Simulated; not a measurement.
# GaPHO (quartet): geometry optimisation

Where does this start of GaPHO (quartet) end when it is relaxed?

The runs use an electronic-structure code, Gaussian basis; UKS PBE0/def2-TZVP.

## (1) The system as given

4 atoms, charge 0, spin multiplicity 4.

Atoms are counted from 1 here; the program's logs count them from 0.

Bond lengths: Ga1–O3 1.791 Å, Ga1–H4 1.894 Å, P2–O3 1.620 Å. Angles: O3–Ga1–H4 112.0°, Ga1–O3–P2 175.4°.

As a file:

```xyz
4
GaHOP
Ga   -1.0465   -0.4385   -0.0043
P     2.1039    0.8623    0.0084
O     0.6338    0.1808    0.0019
H    -2.3194    0.9640    0.0051
```

The start was built by rule and, where that kept it together, relaxed with GFN2-xTB. Sticks and bond lists go by distance. No spin-orbit coupling is included. 

## (2) Relaxation

Contents of in.yaml:

```yaml
crystal:
  periodic: [false, false, false]
  atoms:
    - {symbol: Ga, position_ang: [-1.046518, -0.438499, -0.004260]}
    - {symbol: P, position_ang: [2.103865, 0.862323, 0.008419]}
    - {symbol: O, position_ang: [0.633752, 0.180786, 0.001942]}
    - {symbol: H, position_ang: [-2.319446, 0.963965, 0.005123]}
basis:
  gaussian: {orbitals: def2-TZVP}
magnetization: {spin_polarized: true, initial_magnetization: 3}
hamiltonian: {xc: pbe0}
relax: {f_tol: 0.004, max_steps: 80}
```

Command:

```sh
$ dft run in.yaml --threads 1 --pin off --events-out ev --progress --plain --max-ram 2176MiB
```

The log of the run, shortened:

```text
Functional definition: PBE0
  name "PBE0"
  cite "Adamo & Barone, J. Chem. Phys. 110, 6158 (1999) doi:10.1063/1.478522"
  cite "Perdew, Burke & Ernzerhof, Phys. Rev. Lett. 77, 3865 (1996) doi:10.1103/PhysRevLett.77.3865"
  parent pbe
[...]
890 factors; their error is unknown
[...]
mean field -63716.60579744 eV, -2341.5420743892 hartree, gradient 2.1e-5 eV, S^2 3.771496; 0 other end points of the search recorded, 0 dependent functions left out
[...]
reference -63716.60582465 eV, -2341.5420753892 hartree; 29, 26 occupied and 93, 96 virtual orbitals, 890 factors
relax step   1: F+E_penalty+E_count = -63716.60579744 eV  Δ(F+E_penalty+E_count) = +0.000e0 eV  max|allowed force component| = 1.255e0 eV/Å  Δτ_max = 0.0000 Å  (33 SCF iters, accepted)
[...]
relax step   4: F+E_penalty+E_count = -63716.89908364 eV  Δ(F+E_penalty+E_count) = -2.982e-2 eV  max|allowed force component| = 2.075e-1 eV/Å  Δτ_max = 0.0579 Å  (34 SCF iters, accepted)
[...]
relax step   7: F+E_penalty+E_count = -63716.89730613 eV  Δ(F+E_penalty+E_count) = +1.458e-2 eV  max|allowed force component| = 9.099e-1 eV/Å  Δτ_max = 0.1990 Å  (38 SCF iters, rejected (line search))
[...]
relax step  10: F+E_penalty+E_count = -63716.93037049 eV  Δ(F+E_penalty+E_count) = -8.452e-4 eV  max|allowed force component| = 1.796e-2 eV/Å  Δτ_max = 0.0282 Å  (34 SCF iters, accepted)
[...]
relax step  12: F+E_penalty+E_count = -63716.93045997 eV  Δ(F+E_penalty+E_count) = -8.948e-5 eV  max|allowed force component| = 5.030e-3 eV/Å  Δτ_max = 0.0080 Å  (34 SCF iters, accepted)
[...]
relax step  13: F+E_penalty+E_count = -63716.93047724 eV  Δ(F+E_penalty+E_count) = -1.727e-5 eV  max|allowed force component| = 1.293e-3 eV/Å  Δτ_max = 0.0055 Å  (34 SCF iters, accepted)
890 factors; their error is unknown
[...]
mean field -63716.93047724 eV, -2341.5540061517 hartree, gradient 9.5e-6 eV, S^2 3.762228; 1 other end points of the search recorded, 0 dependent functions left out
[...]
reference -63716.93050460 eV, -2341.5540071575 hartree; 29, 26 occupied and 93, 96 virtual orbitals, 890 factors
Total energy: -63716.93050460 eV, -2341.5540071575 hartree
Atom 0 at    -1.116717    -0.353108    -0.003682 Å, force    -0.000565     0.000337     0.000002 eV/Å
Atom 1 at     1.842155     1.026573     0.009414 Å, force    -0.000649    -0.000523    -0.000005 eV/Å
Atom 2 at     0.675032    -0.073648     0.000066 Å, force     0.001293     0.000399     0.000004 eV/Å
Atom 3 at    -2.028818     0.968757     0.005426 Å, force    -0.000079    -0.000213    -0.000002 eV/Å
Dipole moment:    -0.478713    -0.157606    -0.001625 e Å
```

Wall time 33 s (1 thread of AMD EPYC 9R45, shared host); peak memory 0.32 GiB.

Along the way: (the energy doesn't fall at every step)

| step | energy from step 1 (eV) | largest force component (eV/Å) |
| --- | --- | --- |
| 1 | 0.0000 | 1.2546 |
| 2 | -0.2470 | 0.7572 |
| 3 | -0.2635 | 0.7032 |
| 4 | -0.2933 | 0.2075 |
| 5 | -0.2993 | 0.1065 |
| 6 | -0.3061 | 0.1168 |
| 7 | -0.2915 | 0.9099 |
| 8 | -0.3155 | 0.1105 |
| 9 | -0.3237 | 0.0234 |
| 10 | -0.3246 | 0.0180 |
| 11 | -0.3241 | 0.1310 |
| 12 | -0.3247 | 0.0050 |
| 13 | -0.3247 | 0.0013 |

Close pairs (by a distance rule), those that changed most:

| bond | before (Å) | after (Å) | change (Å) |
| --- | --- | --- | --- |
| Ga1–H4 | 1.894 | 1.606 | -0.288 |
| Ga1–O3 | 1.791 | 1.813 | +0.023 |
| P2–O3 | 1.620 | 1.604 | -0.016 |

Mulliken charges at the end point, from the report:

| atom | value (e) |
| --- | --- |
| Ga1 | 0.34 |
| P2 | 0.05 |
| O3 | -0.36 |
| H4 | -0.03 |

At the end: Bond lengths: Ga1–O3 1.813 Å, Ga1–H4 1.606 Å, P2–O3 1.604 Å. Angles: O3–Ga1–H4 115.7°, Ga1–O3–P2 145.6°.

## (3) Outcome

```
                  quantity           value
                     steps              13
             energy gained        0.325 eV
shift from the start (rms)         0.254 Å
              total energy  -63716.9305 eV
             dipole moment          2.42 D
                      ⟨S²⟩           3.762
```

What this shows: The bonds of the start are those of the end. Ga1–H4 went from 1.894 to 1.606 Å. No vibrations were run, so this is a stationary point, not a proven minimum, and this spin need not be the ground state's.
